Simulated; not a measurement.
# C₂H₂BF₂N: one molecule under many settings

Aim: run C₂H₂BF₂N under a spread of inputs, and see what each costs and gives.

The runs use an electronic-structure code, Gaussian basis; the settings change from run to run.

## 1. The relaxed structure

The structure was relaxed beforehand with PBE0-D4 in a triple-zeta def2 set.

SMILES `FBC1(F)C=N1`, 8 atoms, charge 0, spin multiplicity 1.

Atoms are counted from 1 here; the program's logs count them from 0.

Bond lengths: F1–B2 1.315 Å, B2–C3 1.550 Å, B2–H7 1.196 Å, C3–F4 1.366 Å, C3–C5 1.443 Å, C3–N6 1.515 Å, C5–N6 1.246 Å, C5–H8 1.082 Å. Angles: F1–B2–C3 119.8°, F1–B2–H7 119.4°, C3–B2–H7 120.8°, B2–C3–F4 116.7°, B2–C3–C5 124.6°, B2–C3–N6 118.9°, F4–C3–C5 115.6°, F4–C3–N6 113.4°, C5–C3–N6 49.8°, C3–C5–N6 68.1°, C3–C5–H8 150.9°, N6–C5–H8 140.6°, C3–N6–C5 62.1°.

Geometry (Å):

```xyz
8

F     1.4284   -1.8128   -0.6781
B     1.0295   -0.7968    0.0560
C    -0.1755    0.0614   -0.4052
F    -0.7149   -0.2405   -1.6231
C    -1.0207    0.8300    0.4770
N    -0.1775    1.5452   -0.0982
H     1.5982   -0.5531    1.0795
H    -1.8753    0.9094    1.1361
```

## 2. revPBE0/aug-cc-pVDZ

Options: finite nuclei, D4 dispersion, high accuracy, the search for lower states set to light.

Contents of in.yaml:

```yaml
crystal:
  periodic: [false, false, false]
  atoms:
    - {symbol: F, position_ang: [1.428399, -1.812820, -0.678061]}
    - {symbol: B, position_ang: [1.029460, -0.796839, 0.055983]}
    - {symbol: C, position_ang: [-0.175543, 0.061438, -0.405154]}
    - {symbol: F, position_ang: [-0.714862, -0.240508, -1.623095]}
    - {symbol: C, position_ang: [-1.020717, 0.830001, 0.476971]}
    - {symbol: N, position_ang: [-0.177493, 1.545206, -0.098229]}
    - {symbol: H, position_ang: [1.598196, -0.553054, 1.079506]}
    - {symbol: H, position_ang: [-1.875339, 0.909377, 1.136080]}
basis:
  gaussian: {orbitals: aug-cc-pVDZ, nuclear_model: gaussian}
hamiltonian: {xc: {name: revPBE0}, dispersion: d4}
accuracy: high
scf: {lower_state_search: light}
output: {forces: true}
```

Started as:

```bash
$ dft run in.yaml --threads 2 --pin off --events-out ev --progress --plain --max-ram 4352MiB
```

The log of the run, shortened:

```text
Functional definition: revPBE0
  name "revPBE0"
  cite "Zhang & Yang, Phys. Rev. Lett. 80, 890 (1998) doi:10.1103/PhysRevLett.80.890"
  cite "Adamo & Barone, J. Chem. Phys. 110, 6158 (1999) doi:10.1063/1.478522"
  cite "Perdew, Burke & Ernzerhof, Phys. Rev. Lett. 77, 3865 (1996) doi:10.1103/PhysRevLett.77.3865"
[...]
3098 factors; integrals over basis functions are off by at most 2.8e-9 eV
[...]
mean field -9702.17673722 eV, -356.5484187214 hartree, gradient 3.5e-8 eV, S^2 0.000000; 0 other end points of the search recorded, 0 dependent functions left out
[...]
reference -9702.17674709 eV, -356.5484190840 hartree; 22, 22 occupied and 134, 134 virtual orbitals, 3098 factors
Total energy: -9702.52465426 eV, -356.5612044365 hartree
Atom 0 at     1.428399    -1.812820    -0.678061 Å, force     0.291318    -0.738954    -0.534395 eV/Å
Atom 1 at     1.029460    -0.796839     0.055983 Å, force    -0.239726     0.606754     0.434325 eV/Å
Atom 2 at    -0.175543     0.061438    -0.405154 Å, force     0.271202    -0.152121     0.217739 eV/Å
Atom 3 at    -0.714862    -0.240508    -1.623095 Å, force    -0.224453    -0.135729    -0.526594 eV/Å
Atom 4 at    -1.020717     0.830001     0.476971 Å, force    -0.610915    -0.328992     0.490553 eV/Å
Atom 5 at    -0.177493     1.545206    -0.098229 Å, force     0.602146     0.708586    -0.368939 eV/Å
Atom 6 at     1.598196    -0.553054     1.079506 Å, force     0.087672     0.034623     0.154957 eV/Å
Atom 7 at    -1.875339     0.909377     1.136080 Å, force    -0.177244     0.005833     0.132354 eV/Å
Dipole moment:    -0.292832     0.002431     0.544073 e Å
```

It took 10 s on 2 threads of Intel Xeon 6975P-C, shared host; peak memory 0.78 GiB.

Largest force 1.000 eV/Å, dipole 2.97 D.

## 3. HF/def2-TZVPP

in.yaml: that of step 2 with these lines changed.

```diff
@@ -12,6 +12,3 @@
 basis:
-  gaussian: {orbitals: aug-cc-pVDZ, nuclear_model: gaussian}
-hamiltonian: {xc: {name: revPBE0}, dispersion: d4}
-accuracy: high
-scf: {lower_state_search: light}
-output: {forces: true}
+  gaussian: {orbitals: def2-TZVPP}
+hamiltonian: {xc: {name: HF}}
```

Launched as before.

The log of the run:

```text
Functional definition: HF
  name "HF"
  cite "Fock, Z. Phys. 61, 126 (1930) doi:10.1007/BF01340294"
  parent pbe
  exchange = exact_x
  correlation = 0
1385 factors; their error is unknown
mean field evaluation 1: about -9657.6069 eV, gradient 3.7e1 eV
mean field evaluation 2: about -9659.8811 eV, gradient 2.3e1 eV
mean field evaluation 4: about -9660.7255 eV, gradient 1.4e0 eV
mean field evaluation 8: about -9660.7309 eV, gradient 6.0e-2 eV
mean field -9660.89906157 eV, -355.0314921200 hartree, gradient 3.0e-5 eV, S^2 0.000000; 0 other end points of the search recorded, 0 dependent functions left out
reference -9660.89906157 eV, -355.0314921200 hartree; 22, 22 occupied and 192, 192 virtual orbitals, 1385 factors
Total energy: -9660.89906157 eV, -355.0314921200 hartree
```

Run time: 1.2 s. Hardware: 2 threads of Intel Xeon 6975P-C, shared host.

## 4. RPBE/aug-cc-pVDZ

This run has a grid of angular degree 11, D3(BJ) dispersion, the search for lower states set to full.

in.yaml: that of step 3 with these lines changed.

```diff
@@ -12,3 +12,4 @@
 basis:
-  gaussian: {orbitals: def2-TZVPP}
-hamiltonian: {xc: {name: HF}}
+  gaussian: {orbitals: aug-cc-pVDZ, final_grid: {core_spheres: 5, valence_spheres: 4, degree: 11}}
+hamiltonian: {xc: {name: RPBE}, dispersion: d3bj}
+scf: {lower_state_search: full}
```

The command is unchanged.

The log of the run:

```text
Functional definition: RPBE
  name "RPBE"
  cite "Hammer, Hansen & Nørskov, Phys. Rev. B 59, 7413 (1999) doi:10.1103/PhysRevB.59.7413"
  cite "Perdew, Burke & Ernzerhof, Phys. Rev. Lett. 77, 3865 (1996) doi:10.1103/PhysRevLett.77.3865"
  parameter kappa = 0.804
  parameter beta = 0.06672455060314922
  exchange = rpbe_x(kappa = kappa, mu = beta*pi^2/3)
  correlation = pbe_c(beta = beta)
1371 factors; their error is unknown
mean field evaluation 1: about -9700.2925 eV, gradient 5.1e1 eV
mean field evaluation 2: about -9690.5717 eV, gradient 8.1e1 eV
mean field evaluation 4: about -9706.4303 eV, gradient 8.0e0 eV
mean field evaluation 8: about -9706.5657 eV, gradient 3.1e-2 eV
mean field evaluation 16: about -9706.5030 eV, gradient 8.3e-3 eV
mean field -9706.50302696 eV, -356.7074069366 hartree, gradient 4.7e-5 eV, S^2 0.000000; 0 other end points of the search recorded, 0 dependent functions left out
reference -9706.50309613 eV, -356.7074094787 hartree; 22, 22 occupied and 134, 134 virtual orbitals, 1371 factors
Total energy: -9707.25743277 eV, -356.7351308389 hartree
```

It took 1.1 s on 2 threads of Intel Xeon 6975P-C, shared host.

## 5. PBEsol/def2-TZVPD

This run has D4 dispersion, high accuracy.

in.yaml: that of step 4 with these lines changed.

```diff
@@ -12,4 +12,4 @@
 basis:
-  gaussian: {orbitals: aug-cc-pVDZ, final_grid: {core_spheres: 5, valence_spheres: 4, degree: 11}}
-hamiltonian: {xc: {name: RPBE}, dispersion: d3bj}
-scf: {lower_state_search: full}
+  gaussian: {orbitals: def2-TZVPD}
+hamiltonian: {xc: {name: PBEsol}, dispersion: d4}
+accuracy: high
```

Launched as before.

The log of the run:

```text
Functional definition: PBEsol
  name "PBEsol"
  cite "Perdew et al., Phys. Rev. Lett. 100, 136406 (2008) doi:10.1103/PhysRevLett.100.136406"
  cite "Perdew, Burke & Ernzerhof, Phys. Rev. Lett. 77, 3865 (1996) doi:10.1103/PhysRevLett.77.3865"
  parent pbesol
  exchange = pbesol_x
  correlation = pbesol_c
3978 factors; integrals over basis functions are off by at most 3.8e-9 eV
mean field evaluation 1: about -9659.7040 eV, gradient 5.3e1 eV
mean field evaluation 2: about -9651.2004 eV, gradient 8.0e1 eV
mean field evaluation 4: about -9665.3698 eV, gradient 7.9e0 eV
mean field evaluation 8: about -9665.4937 eV, gradient 3.3e-1 eV
mean field evaluation 16: about -9665.4939 eV, gradient 5.3e-5 eV
mean field -9665.49389387 eV, -355.2003490926 hartree, gradient 6.2e-8 eV, S^2 0.000000; 0 other end points of the search recorded, 0 dependent functions left out
reference -9665.49389890 eV, -355.2003492774 hartree; 22, 22 occupied and 224, 224 virtual orbitals, 3978 factors
Total energy: -9665.54026940 eV, -355.2020533621 hartree
```

Run time: 15 s. Hardware: 2 threads of Intel Xeon 6975P-C, shared host; peak memory 1.6 GiB.

## 6. B3LYP/def2-SVP

Set apart from the defaults: charge -1, multiplicity 2, D3(BJ) dispersion, high accuracy.

in.yaml: that of step 5 with these lines changed.

```diff
@@ -12,4 +12,6 @@
 basis:
-  gaussian: {orbitals: def2-TZVPD}
-hamiltonian: {xc: {name: PBEsol}, dispersion: d4}
+  gaussian: {orbitals: def2-SVP}
+total_charge: -1
+magnetization: {spin_polarized: true, initial_magnetization: 1}
+hamiltonian: {xc: {name: B3LYP}, dispersion: d3bj}
 accuracy: high
```

The command is unchanged.

The log of the run, shortened:

```text
Functional definition: B3LYP
  name "B3LYP"
  cite "Stephens, Devlin, Chabalowski & Frisch, J. Phys. Chem. 98, 11623 (1994) doi:10.1021/j100096a001"
  cite "Becke, Phys. Rev. A 38, 3098 (1988) doi:10.1103/PhysRevA.38.3098"
  cite "Lee, Yang & Parr, Phys. Rev. B 37, 785 (1988) doi:10.1103/PhysRevB.37.785"
  cite "Vosko, Wilk & Nusair, Can. J. Phys. 58, 1200 (1980) doi:10.1139/p80-159"
[...]
2186 factors; integrals over basis functions are off by at most 7.6e-9 eV
[...]
mean field -9697.61168484 eV, -356.3806561407 hartree, gradient 1.4e-8 eV, S^2 0.756633; 0 other end points of the search recorded, 0 dependent functions left out
reference -9697.61172089 eV, -356.3806574655 hartree; 23, 22 occupied and 71, 72 virtual orbitals, 2186 factors
Total energy: -9697.85241626 eV, -356.3895028571 hartree
```

Wall time 5.5 s (2 threads of Intel Xeon 6975P-C, shared host); peak memory 0.55 GiB.

⟨S²⟩ 0.757.

## 7. r2SCAN50/def2-TZVPP

Options: D3(BJ) dispersion, the search for lower states set to light.

in.yaml: that of step 6 with these lines changed.

```diff
@@ -12,6 +12,5 @@
 basis:
-  gaussian: {orbitals: def2-SVP}
-total_charge: -1
-magnetization: {spin_polarized: true, initial_magnetization: 1}
-hamiltonian: {xc: {name: B3LYP}, dispersion: d3bj}
-accuracy: high
+  gaussian: {orbitals: def2-TZVPP}
+hamiltonian: {xc: {name: r2SCAN50}, dispersion: d3bj}
+scf: {lower_state_search: light}
+output: {forces: true}
```

The command is unchanged.

The log of the run, shortened:

```text
Warning: the engine holds no damping parameters fitted to this dispersion correction and functional, so the run takes those fitted to r2scan50 beside the three-body term, which d3bj leaves out (hamiltonian.dispersion, under Limitations)
Functional definition: r2SCAN50
  name "r2SCAN50"
  cite "Bursch, Neugebauer, Ehlert & Grimme, J. Chem. Phys. 156, 134105 (2022) doi:10.1063/5.0086040"
  cite "Furness, Kaplan, Ning, Perdew & Sun, J. Phys. Chem. Lett. 11, 8208 (2020) doi:10.1021/acs.jpclett.0c02405"
  cite "Furness, Kaplan, Ning, Perdew & Sun, J. Phys. Chem. Lett. 11, 9248 (2020) doi:10.1021/acs.jpclett.0c03077"
  parent r2scan
[...]
1288 factors; their error is unknown
[...]
mean field -9702.39451604 eV, -356.5564219451 hartree, gradient 3.0e-5 eV, S^2 0.000000; 0 other end points of the search recorded, 0 dependent functions left out
[...]
reference -9702.39452212 eV, -356.5564221686 hartree; 22, 22 occupied and 192, 192 virtual orbitals, 1288 factors
Total energy: -9702.44123658 eV, -356.5581388934 hartree
Atom 0 at     1.428399    -1.812820    -0.678061 Å, force    -0.223103     0.516936     0.352736 eV/Å
Atom 1 at     1.029460    -0.796839     0.055983 Å, force     0.211741    -0.347807    -0.200146 eV/Å
Atom 2 at    -0.175543     0.061438    -0.405154 Å, force    -0.404172     0.527584    -0.174532 eV/Å
Atom 3 at    -0.714862    -0.240508    -1.623095 Å, force     0.300496     0.143541     0.635889 eV/Å
Atom 4 at    -1.020717     0.830001     0.476971 Å, force     0.674801     0.422489    -0.560845 eV/Å
Atom 5 at    -0.177493     1.545206    -0.098229 Å, force    -0.717313    -1.194671     0.393185 eV/Å
Atom 6 at     1.598196    -0.553054     1.079506 Å, force    -0.137657    -0.045681    -0.228942 eV/Å
Atom 7 at    -1.875339     0.909377     1.136080 Å, force     0.295207    -0.022390    -0.217346 eV/Å
Dipole moment:    -0.298660     0.004628     0.582959 e Å
```

Run time: 5.5 s. Hardware: 2 threads of Intel Xeon 6975P-C, shared host; peak memory 0.54 GiB.

Largest force 1.448 eV/Å, dipole 3.15 D.

## 8. B97M-V/def2-TZVPD

Set apart from the defaults: unrestricted orbitals, atoms shaken by 0.03 Å, density fitting with def2-universal-jkfit.

Contents of in.yaml:

```yaml
crystal:
  periodic: [false, false, false]
  atoms:
    - {symbol: F, position_ang: [1.462104, -1.753328, -0.690028]}
    - {symbol: B, position_ang: [0.998672, -0.831650, 0.069476]}
    - {symbol: C, position_ang: [-0.156872, 0.067344, -0.403070]}
    - {symbol: F, position_ang: [-0.726382, -0.205114, -1.563013]}
    - {symbol: C, position_ang: [-1.007066, 0.832526, 0.488765]}
    - {symbol: N, position_ang: [-0.147597, 1.532304, -0.103983]}
    - {symbol: H, position_ang: [1.580035, -0.600404, 1.032066]}
    - {symbol: H, position_ang: [-1.860448, 0.895244, 1.220322]}
basis:
  gaussian: {orbitals: def2-TZVPD, fitting: {mean_field: def2-universal-jkfit}}
magnetization: {spin_polarized: true, initial_magnetization: 0}
hamiltonian: {xc: {name: B97M-V}}
output: {forces: true}
```

The command is unchanged.

The log of the run, shortened:

```text
Functional definition: B97M-V
  name "B97M-V"
  cite "Mardirossian & Head-Gordon, J. Chem. Phys. 142, 074111 (2015) doi:10.1063/1.4907719"
  cite "Becke, J. Chem. Phys. 107, 8554 (1997) doi:10.1063/1.475007"
  cite "Vydrov & Van Voorhis, J. Chem. Phys. 133, 244103 (2010) doi:10.1063/1.3521275"
  # Of w^i u^j: cxij and so on, Table III.
[...]
  gx(w, u) = cx00 + cx01*u + cx02*u^2 + (cx10 + cx11*u)*w
  gss(w, u) = css00 + css02*u^2 + css10*w + (css32*w^3 + css42*w^4)*u^2
  gos(w, u) = cos00 + cos01*u + cos03*u^3 + cos10*w + cos32*w^3*u^2
[...]
      + integral(e_c_pw_mod_opposite_spin*gos(b97_w_opposite, b97_u_opposite)) + vv10(b, c)
492 factors; integrals over basis functions are off by at most 1.6e0 eV
[...]
mean field -9707.65448749 eV, -356.7497223306 hartree, gradient 2.7e-5 eV, S^2 0.000000; 0 other end points of the search recorded, 0 dependent functions left out
[...]
reference -9707.65457166 eV, -356.7497254240 hartree; 22, 22 occupied and 224, 224 virtual orbitals, 492 factors
Total energy: -9707.65457166 eV, -356.7497254240 hartree
Atom 0 at     1.462104    -1.753328    -0.690028 Å, force     0.343054    -1.477759    -1.082442 eV/Å
Atom 1 at     0.998672    -0.831650     0.069476 Å, force    -0.333754     1.348633    -0.259177 eV/Å
Atom 2 at    -0.156872     0.067344    -0.403070 Å, force     0.012106    -0.115172     1.751130 eV/Å
Atom 3 at    -0.726382    -0.205114    -1.563013 Å, force    -0.666518    -0.607107    -1.970873 eV/Å
Atom 4 at    -1.007066     0.832526     0.488765 Å, force    -0.252172     0.303921     0.823959 eV/Å
Atom 5 at    -0.147597     1.532304    -0.103983 Å, force    -0.550083     0.277376     0.607190 eV/Å
Atom 6 at     1.580035    -0.600404     1.032066 Å, force     0.338470     0.219316     1.238112 eV/Å
Atom 7 at    -1.860448     0.895244     1.220322 Å, force     1.108897     0.050791    -1.107899 eV/Å
Dipole moment:    -0.316210    -0.062474     0.488841 e Å
```

Run time: 11 s. Hardware: 2 threads of Intel Xeon 6975P-C, shared host; peak memory 0.54 GiB.

Largest force 2.167 eV/Å, dipole 2.81 D, ⟨S²⟩ 0.000.

## 9. RPBE/x2c-TZVPPall

Set apart from the defaults: high accuracy.

Contents of in.yaml:

```yaml
crystal:
  periodic: [false, false, false]
  atoms:
    - {symbol: F, position_ang: [1.428399, -1.812820, -0.678061]}
    - {symbol: B, position_ang: [1.029460, -0.796839, 0.055983]}
    - {symbol: C, position_ang: [-0.175543, 0.061438, -0.405154]}
    - {symbol: F, position_ang: [-0.714862, -0.240508, -1.623095]}
    - {symbol: C, position_ang: [-1.020717, 0.830001, 0.476971]}
    - {symbol: N, position_ang: [-0.177493, 1.545206, -0.098229]}
    - {symbol: H, position_ang: [1.598196, -0.553054, 1.079506]}
    - {symbol: H, position_ang: [-1.875339, 0.909377, 1.136080]}
basis:
  gaussian: {orbitals: x2c-TZVPPall}
hamiltonian: {xc: {name: RPBE}}
accuracy: high
output: {forces: true}
```

Launched as before.

The log of the run, shortened:

```text
Functional definition: RPBE
  name "RPBE"
  cite "Hammer, Hansen & Nørskov, Phys. Rev. B 59, 7413 (1999) doi:10.1103/PhysRevB.59.7413"
  cite "Perdew, Burke & Ernzerhof, Phys. Rev. Lett. 77, 3865 (1996) doi:10.1103/PhysRevLett.77.3865"
[...]
3688 factors; integrals over basis functions are off by at most 3.5e-8 eV
[...]
mean field -9715.95938821 eV, -357.0549218029 hartree, gradient 3.0e-8 eV, S^2 0.000000; 0 other end points of the search recorded, 0 dependent functions left out
[...]
reference -9715.95939212 eV, -357.0549219465 hartree; 22, 22 occupied and 192, 192 virtual orbitals, 3688 factors
Total energy: -9715.95939212 eV, -357.0549219465 hartree
Relativity: scalar
Atom 0 at     1.428399    -1.812820    -0.678061 Å, force     0.330145    -0.753904    -0.503502 eV/Å
Atom 1 at     1.029460    -0.796839     0.055983 Å, force    -0.114566     0.450860     0.442044 eV/Å
Atom 2 at    -0.175543     0.061438    -0.405154 Å, force     0.482222    -0.611934     0.306955 eV/Å
Atom 3 at    -0.714862    -0.240508    -1.623095 Å, force    -0.440609    -0.224631    -0.949893 eV/Å
Atom 4 at    -1.020717     0.830001     0.476971 Å, force    -0.960862    -0.441951     0.798154 eV/Å
Atom 5 at    -0.177493     1.545206    -0.098229 Å, force     0.820180     1.522328    -0.427363 eV/Å
Atom 6 at     1.598196    -0.553054     1.079506 Å, force     0.108846     0.031092     0.177210 eV/Å
Atom 7 at    -1.875339     0.909377     1.136080 Å, force    -0.225357     0.028139     0.156394 eV/Å
Dipole moment:    -0.297472    -0.000350     0.478310 e Å
```

Wall time 14 s (2 threads of Intel Xeon 6975P-C, shared host); peak memory 1.1 GiB.

Largest force 1.781 eV/Å, dipole 2.71 D.

## 10. r2SCAN/aug-cc-pVDZ

This run has rVV10 dispersion.

in.yaml: that of step 9 with these lines changed.

```diff
@@ -12,5 +12,4 @@
 basis:
-  gaussian: {orbitals: x2c-TZVPPall}
-hamiltonian: {xc: {name: RPBE}}
-accuracy: high
+  gaussian: {orbitals: aug-cc-pVDZ}
+hamiltonian: {xc: {name: r2SCAN}, dispersion: rvv10}
 output: {forces: true}
```

Same command.

The log of the run, shortened:

```text
Functional definition: r2SCAN+rVV10
  name "r2SCAN+rVV10"
  cite "Furness, Kaplan, Ning, Perdew & Sun, J. Phys. Chem. Lett. 11, 8208 (2020) doi:10.1021/acs.jpclett.0c02405"
  cite "Furness, Kaplan, Ning, Perdew & Sun, J. Phys. Chem. Lett. 11, 9248 (2020) doi:10.1021/acs.jpclett.0c03077"
  cite "Vydrov & Van Voorhis, J. Chem. Phys. 133, 244103 (2010) doi:10.1063/1.3521275"
  cite "Sabatini, Gorni & de Gironcoli, Phys. Rev. B 87, 041108(R) (2013) doi:10.1103/PhysRevB.87.041108"
  cite "Ning et al., Phys. Rev. B 106, 075422 (2022) doi:10.1103/PhysRevB.106.075422"
  parent "r2scan"
[...]
1371 factors; their error is unknown
[...]
mean field -9700.15104326 eV, -356.4739758412 hartree, gradient 5.9e-5 eV, S^2 0.000000; 0 other end points of the search recorded, 0 dependent functions left out
[...]
reference -9700.15106737 eV, -356.4739767271 hartree; 22, 22 occupied and 134, 134 virtual orbitals, 1371 factors
Total energy: -9700.15106737 eV, -356.4739767271 hartree
Atom 0 at     1.428399    -1.812820    -0.678061 Å, force     0.253610    -0.718318    -0.557140 eV/Å
Atom 1 at     1.029460    -0.796839     0.055983 Å, force    -0.320232     0.669876     0.411151 eV/Å
Atom 2 at    -0.175543     0.061438    -0.405154 Å, force     0.563865    -0.525512     0.405152 eV/Å
Atom 3 at    -0.714862    -0.240508    -1.623095 Å, force    -0.314783    -0.160652    -0.712551 eV/Å
Atom 4 at    -1.020717     0.830001     0.476971 Å, force    -0.759305    -0.451233     0.601120 eV/Å
Atom 5 at    -0.177493     1.545206    -0.098229 Å, force     0.723361     1.123666    -0.446764 eV/Å
Atom 6 at     1.598196    -0.553054     1.079506 Å, force     0.082220     0.035874     0.149016 eV/Å
Atom 7 at    -1.875339     0.909377     1.136080 Å, force    -0.228736     0.026300     0.150016 eV/Å
Dipole moment:    -0.300004     0.003244     0.527544 e Å
```

Wall time 4.6 s (2 threads of Intel Xeon 6975P-C, shared host).

Largest force 1.409 eV/Å, dipole 2.92 D.

## 11. The runs in one table

| level | charge | multiplicity | geometry | functions | energy (eV) | time |
| --- | --- | --- | --- | --- | --- | --- |
| revPBE0/aug-cc-pVDZ | 0 | 1 | relaxed | 156 | -9702.525 | 10 s |
| HF/def2-TZVPP | 0 | 1 | relaxed | 214 | -9660.899 | 1.2 s |
| RPBE/aug-cc-pVDZ | 0 | 1 | relaxed | 156 | -9707.257 | 1.1 s |
| PBEsol/def2-TZVPD | 0 | 1 | relaxed | 246 | -9665.540 | 15 s |
| B3LYP/def2-SVP | -1 | 2 | relaxed | 94 | -9697.852 | 5.5 s |
| r2SCAN50/def2-TZVPP | 0 | 1 | relaxed | 214 | -9702.441 | 5.5 s |
| B97M-V/def2-TZVPD | 0 | 1 | shaken | 246 | -9707.655 | 11 s |
| RPBE/x2c-TZVPPall | 0 | 1 | relaxed | 214 | -9715.959 | 14 s |
| r2SCAN/aug-cc-pVDZ | 0 | 1 | relaxed | 156 | -9700.151 | 4.6 s |

## 12. What came out

```
                                         quantity                    value
                                             runs                        9
                                         quickest  RPBE/aug-cc-pVDZ, 1.1 s
                                          slowest  PBEsol/def2-TZVPD, 15 s
spread of total energies, same state and geometry                  55.1 eV
                  dipole, same state and geometry           2.71 to 3.15 D
```

In words: PBEsol/def2-TZVPD took 14 times as long as RPBE/aug-cc-pVDZ. The jobs differ in tasks and options as well as level. The totals spread over 55 eV; they can't be compared across methods or bases. At the PBE0-D4/def2-TZVP geometry and in the same state, runs without warnings or point charges leave forces up to 1.78 eV/Å (RPBE/x2c-TZVPPall), against 2.2 eV/Å where the atoms were moved. At that geometry and state the dipole changes by 16 % between the lowest and highest value.
